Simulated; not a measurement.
# CH3FO2Si: one molecule under many settings, part 2 of 2

Gaussian basis; the settings change from run to run. The steps go on from the part before.

### 6 B97M-V/def2-TZVPP

Set apart from the defaults: charge -1, multiplicity 2, restricted open-shell orbitals, density fitting with def2-universal-jkfit.

The input, in.yaml:

```yaml
crystal:
  periodic: [false, false, false]
  atoms:
    - {symbol: O, position_ang: [-0.238248, 0.192772, 1.877505]}
    - {symbol: C, position_ang: [-0.611849, 0.913668, 1.003139]}
    - {symbol: O, position_ang: [-0.403688, 0.694460, -0.303056]}
    - {symbol: Si, position_ang: [0.484188, -0.625745, -0.824204]}
    - {symbol: F, position_ang: [-0.351419, -1.952278, -0.583502]}
    - {symbol: H, position_ang: [-1.172130, 1.846146, 1.157712]}
    - {symbol: H, position_ang: [1.767850, -0.713236, -0.107747]}
    - {symbol: H, position_ang: [0.617297, -0.412888, -2.275647]}
basis:
  gaussian: {orbitals: def2-TZVPP, fitting: {mean_field: def2-universal-jkfit}}
total_charge: -1
magnetization: {spin_polarized: false, initial_magnetization: 1}
hamiltonian: {xc: {name: B97M-V}}
output: {forces: true}
```

Launch:

```bash
> dft run in.yaml --threads 2 --pin off --events-out ev --progress --plain --max-ram 4352MiB
```

Standard output, shortened:

```text
Functional definition: B97M-V
  name "B97M-V"
  cite "Mardirossian & Head-Gordon, J. Chem. Phys. 142, 074111 (2015) doi:10.1063/1.4907719"
  cite "Becke, J. Chem. Phys. 107, 8554 (1997) doi:10.1063/1.475007"
  cite "Vydrov & Van Voorhis, J. Chem. Phys. 133, 244103 (2010) doi:10.1063/1.3521275"
  # Of w^i u^j: cxij and so on, Table III.
[...]
  gx(w, u) = cx00 + cx01*u + cx02*u^2 + (cx10 + cx11*u)*w
  gss(w, u) = css00 + css02*u^2 + css10*w + (css32*w^3 + css42*w^4)*u^2
  gos(w, u) = cos00 + cos01*u + cos03*u^3 + cos10*w + cos32*w^3*u^2
[...]
      + integral(e_c_pw_mod_opposite_spin*gos(b97_w_opposite, b97_u_opposite)) + vv10(b, c)
488 factors; integrals over basis functions are off by at most 1.6e0 eV
[...]
mean field -15775.52361750 eV, -579.7397999092 hartree, gradient 5.0e-5 eV, S^2 0.750000; 4 other end points of the search recorded, 0 dependent functions left out
[...]
reference -15775.52368016 eV, -579.7398022120 hartree; 25, 24 occupied and 183, 184 virtual orbitals, 488 factors
Total energy: -15775.52368016 eV, -579.7398022120 hartree
Atom 0 at    -0.238248     0.192772     1.877505 Å, force     1.518692    -2.407886     2.797440 eV/Å
Atom 1 at    -0.611849     0.913668     1.003139 Å, force    -2.059572     2.668406    -1.670388 eV/Å
Atom 2 at    -0.403688     0.694460    -0.303056 Å, force     0.229621    -0.672545    -1.055505 eV/Å
Atom 3 at     0.484188    -0.625745    -0.824204 Å, force     0.565747     1.445511    -0.004412 eV/Å
Atom 4 at    -0.351419    -1.952278    -0.583502 Å, force    -0.584341    -0.665014     0.254713 eV/Å
Atom 5 at    -1.172130     1.846146     1.157712 Å, force     0.154829     0.001024    -0.113440 eV/Å
Atom 6 at     1.767850    -0.713236    -0.107747 Å, force     0.109933    -0.329426    -0.073550 eV/Å
Atom 7 at     0.617297    -0.412888    -2.275647 Å, force     0.065091    -0.040070    -0.134858 eV/Å
Dipole moment:    -0.119346     0.077087    -0.243673 e Å
```

It took 29 s on 2 threads of Arm Neoverse V2, shared host; peak memory 0.51 GiB.

Largest force 3.991 eV/Å.

### 7 RPA/cc-pVTZ

Options: density fitting with cc-pVTZ-jkfit, a grid of angular degree 47.

Changes to in.yaml since step 6:

```diff
@@ -12,6 +12,4 @@
 basis:
-  gaussian: {orbitals: def2-TZVPP, fitting: {mean_field: def2-universal-jkfit}}
-total_charge: -1
-magnetization: {spin_polarized: false, initial_magnetization: 1}
-hamiltonian: {xc: {name: B97M-V}}
-output: {forces: true}
+  gaussian: {orbitals: cc-pVTZ, fitting: {mean_field: cc-pVTZ-jkfit}, final_grid: {core_spheres: 20, valence_spheres: 16, degree: 47}}
+hamiltonian: {xc: {name: HSE06}}
+correlation: {method: rpa}
```

Launched as before.

Standard output, shortened:

```text
Functional definition: HSE06
  name "HSE06"
  cite "Heyd, Scuseria & Ernzerhof, J. Chem. Phys. 118, 8207 (2003) doi:10.1063/1.1564060"
  cite "Krukau, Vydrov, Izmaylov & Scuseria, J. Chem. Phys. 125, 224106 (2006) doi:10.1063/1.2404663"
  cite "Heyd & Scuseria, J. Chem. Phys. 120, 7274 (2004) doi:10.1063/1.1668634"
  cite "Ernzerhof & Perdew, J. Chem. Phys. 109, 3313 (1998) doi:10.1063/1.476928"
  cite "Perdew, Burke & Ernzerhof, Phys. Rev. Lett. 77, 3865 (1996) doi:10.1103/PhysRevLett.77.3865"
  parent pbe
[...]
  # The whole range is PBE's own exchange, as in plane waves. The composition of these papers is wPBEh.
[...]
527 factors; integrals over basis functions are off by at most 8.4e-1 eV
527 factors; integrals over basis functions are off by at most 1.8e-7 eV
[...]
mean field -15768.39883417 eV, -579.4779689510 hartree, gradient 7.3e-6 eV, S^2 0.000000; 0 other end points of the search recorded, 0 dependent functions left out
9 core orbitals not correlated: weight in the atoms' cores, before any rotation towards them, 1.000 or more for the frozen orbitals, at most 0.000 for the correlated occupied ones
reference -15726.08549336 eV, -577.9229823572 hartree; 15, 15 occupied and 172, 172 virtual orbitals, 527 factors
Total energy: -15764.97662987 eV, -579.3522052628 hartree
```

It took 5.5 s on 2 threads of Arm Neoverse V2, shared host; peak memory 0.45 GiB.

### 8 SVWN5/aug-cc-pVDZ

This run has charge -1, multiplicity 2, coordinates scaled by 0.96.

The input, in.yaml:

```yaml
crystal:
  periodic: [false, false, false]
  atoms:
    - {symbol: O, position_ang: [-0.228718, 0.185062, 1.802405]}
    - {symbol: C, position_ang: [-0.587375, 0.877121, 0.963013]}
    - {symbol: O, position_ang: [-0.387541, 0.666682, -0.290934]}
    - {symbol: Si, position_ang: [0.464820, -0.600715, -0.791236]}
    - {symbol: F, position_ang: [-0.337362, -1.874187, -0.560161]}
    - {symbol: H, position_ang: [-1.125245, 1.772300, 1.111404]}
    - {symbol: H, position_ang: [1.697136, -0.684707, -0.103437]}
    - {symbol: H, position_ang: [0.592605, -0.396372, -2.184622]}
basis:
  gaussian: {orbitals: aug-cc-pVDZ}
total_charge: -1
magnetization: {spin_polarized: true, initial_magnetization: 1}
hamiltonian: {xc: {name: SVWN5}}
output: {forces: true}
```

Same command.

Standard output, shortened:

```text
Functional definition: SVWN5
  name "SVWN5"
  cite "Dirac, Proc. Camb. Phil. Soc. 26, 376 (1930) doi:10.1017/S0305004100016108"
  cite "Slater, Phys. Rev. 81, 385 (1951) doi:10.1103/PhysRev.81.385"
  cite "Vosko, Wilk & Nusair, Can. J. Phys. 58, 1200 (1980) doi:10.1139/p80-159"
[...]
1271 factors; their error is unknown
[...]
mean field -15688.85960902 eV, -576.5549563404 hartree, gradient 4.1e-6 eV, S^2 0.750154; 10 other end points of the search recorded, 0 dependent functions left out
[...]
reference -15688.85964126 eV, -576.5549575255 hartree; 25, 24 occupied and 121, 122 virtual orbitals, 1271 factors
Total energy: -15688.85964126 eV, -576.5549575255 hartree
Atom 0 at    -0.228718     0.185062     1.802405 Å, force     2.535408    -4.866390     5.910591 eV/Å
Atom 1 at    -0.587375     0.877121     0.963013 Å, force    -1.962038     3.567397    -2.736653 eV/Å
Atom 2 at    -0.387541     0.666682    -0.290934 Å, force    -1.337091     2.039579    -2.279911 eV/Å
Atom 3 at     0.464820    -0.600715    -0.791236 Å, force     2.833940     1.182704    -1.271804 eV/Å
Atom 4 at    -0.337362    -1.874187    -0.560161 Å, force    -2.675810    -4.180510     0.833076 eV/Å
Atom 5 at    -1.125245     1.772300     1.111404 Å, force    -1.254426     2.110085     0.412192 eV/Å
Atom 6 at     1.697136    -0.684707    -0.103437 Å, force     1.639862    -0.148491     0.898250 eV/Å
Atom 7 at     0.592605    -0.396372    -2.184622 Å, force     0.220156     0.295627    -1.765740 eV/Å
Dipole moment:     0.237775    -0.177988     0.271692 e Å
```

Run time: 9.5 s. Hardware: 2 threads of Arm Neoverse V2, shared host; peak memory 0.41 GiB.

Largest force 8.065 eV/Å, ⟨S²⟩ 0.750.

### 9 SVWN5/def2-TZVP

The input, in.yaml:

```yaml
crystal:
  periodic: [false, false, false]
  atoms:
    - {symbol: O, position_ang: [-0.238248, 0.192772, 1.877505]}
    - {symbol: C, position_ang: [-0.611849, 0.913668, 1.003139]}
    - {symbol: O, position_ang: [-0.403688, 0.694460, -0.303056]}
    - {symbol: Si, position_ang: [0.484188, -0.625745, -0.824204]}
    - {symbol: F, position_ang: [-0.351419, -1.952278, -0.583502]}
    - {symbol: H, position_ang: [-1.172130, 1.846146, 1.157712]}
    - {symbol: H, position_ang: [1.767850, -0.713236, -0.107747]}
    - {symbol: H, position_ang: [0.617297, -0.412888, -2.275647]}
basis:
  gaussian: {orbitals: def2-TZVP}
hamiltonian: {xc: {name: SVWN5}}
```

Same command.

Standard output:

```text
Functional definition: SVWN5
  name "SVWN5"
  cite "Dirac, Proc. Camb. Phil. Soc. 26, 376 (1930) doi:10.1017/S0305004100016108"
  cite "Slater, Phys. Rev. 81, 385 (1951) doi:10.1103/PhysRev.81.385"
  cite "Vosko, Wilk & Nusair, Can. J. Phys. 58, 1200 (1980) doi:10.1139/p80-159"
  exchange = slater_x
  correlation = vwn5_c
1022 factors; their error is unknown
mean field evaluation 1: about -15686.3613 eV, gradient 6.8e1 eV
mean field evaluation 2: about -15661.9376 eV, gradient 1.4e2 eV
mean field evaluation 4: about -15693.1267 eV, gradient 1.8e1 eV
mean field evaluation 8: about -15693.6801 eV, gradient 1.4e-1 eV
mean field evaluation 16: about -15693.6647 eV, gradient 4.1e-4 eV
mean field -15693.66474587 eV, -576.7315418628 hartree, gradient 7.2e-5 eV, S^2 0.000000; 0 other end points of the search recorded, 0 dependent functions left out
reference -15693.66478086 eV, -576.7315431485 hartree; 24, 24 occupied and 155, 155 virtual orbitals, 1022 factors
Total energy: -15693.66478086 eV, -576.7315431485 hartree
```

Run time: 1 s. Hardware: 2 threads of Arm Neoverse V2, shared host.

### 10 RPBE/aug-cc-pVDZ

This run has D3(BJ) with three-body dispersion, high accuracy, the search for lower states set to full.

Changes to in.yaml since step 9:

```diff
@@ -12,3 +12,5 @@
 basis:
-  gaussian: {orbitals: def2-TZVP}
-hamiltonian: {xc: {name: SVWN5}}
+  gaussian: {orbitals: aug-cc-pVDZ}
+hamiltonian: {xc: {name: RPBE}, dispersion: d3bjatm}
+accuracy: high
+scf: {lower_state_search: full}
```

Launched as before.

Standard output:

```text
Functional definition: RPBE
  name "RPBE"
  cite "Hammer, Hansen & Nørskov, Phys. Rev. B 59, 7413 (1999) doi:10.1103/PhysRevB.59.7413"
  cite "Perdew, Burke & Ernzerhof, Phys. Rev. Lett. 77, 3865 (1996) doi:10.1103/PhysRevLett.77.3865"
  parameter kappa = 0.804
  parameter beta = 0.06672455060314922
  exchange = rpbe_x(kappa = kappa, mu = beta*pi^2/3)
  correlation = pbe_c(beta = beta)
2947 factors; integrals over basis functions are off by at most 3.6e-9 eV
mean field evaluation 1: about -15768.8383 eV, gradient 6.6e1 eV
mean field evaluation 2: about -15768.8324 eV, gradient 6.6e1 eV
mean field evaluation 4: about -15775.5147 eV, gradient 2.1e1 eV
mean field evaluation 8: about -15776.4202 eV, gradient 3.7e-1 eV
mean field evaluation 16: about -15776.4206 eV, gradient 1.8e-5 eV
mean field -15776.42058112 eV, -579.7727627141 hartree, gradient 2.9e-8 eV, S^2 0.000000; 0 other end points of the search recorded, 0 dependent functions left out
reference -15776.42059005 eV, -579.7727630422 hartree; 24, 24 occupied and 122, 122 virtual orbitals, 2947 factors
Total energy: -15777.24390750 eV, -579.8030194005 hartree
```

Wall time 7 s (2 threads of Arm Neoverse V2, shared host); peak memory 0.55 GiB.

### 11 All runs side by side

```tsv
level	charge	multiplicity	geometry	functions	energy (eV)	time
PBE/cc-pVDZ	0	1	scaled	89	-15761.453	1.5 s
RPBE/aug-cc-pVTZ	0	1	shaken	303	-15777.658	39 s
wB97X-V/cc-pVTZ-DK	1	2	relaxed	196	-15787.464	27 s
wB97M-V/cc-pVTZ-DK	0	3	shaken	196	-15790.165	92 s
B97M-V/def2-TZVPP	-1	2	relaxed	208	-15775.524	29 s
RPA/cc-pVTZ	0	1	relaxed	196	-15764.977	5.5 s
SVWN5/aug-cc-pVDZ	-1	2	scaled	146	-15688.860	9.5 s
SVWN5/def2-TZVP	0	1	relaxed	179	-15693.665	1 s
RPBE/aug-cc-pVDZ	0	1	relaxed	146	-15777.244	7 s
```

### 12 Results

What follows sums up all 2 parts.

| quantity | value |
| --- | --- |
| runs | 9 |
| quickest | SVWN5/def2-TZVP, 1 s |
| slowest | wB97M-V/cc-pVTZ-DK, 92 s |
| spread of total energies, same state and geometry | 83.6 eV |

Run time spans a factor of 92, from SVWN5/def2-TZVP to wB97M-V/cc-pVTZ-DK. The jobs differ in tasks and options as well as level. Total energies at one charge and spin differ by 84 eV between levels, so only differences within one level mean anything.
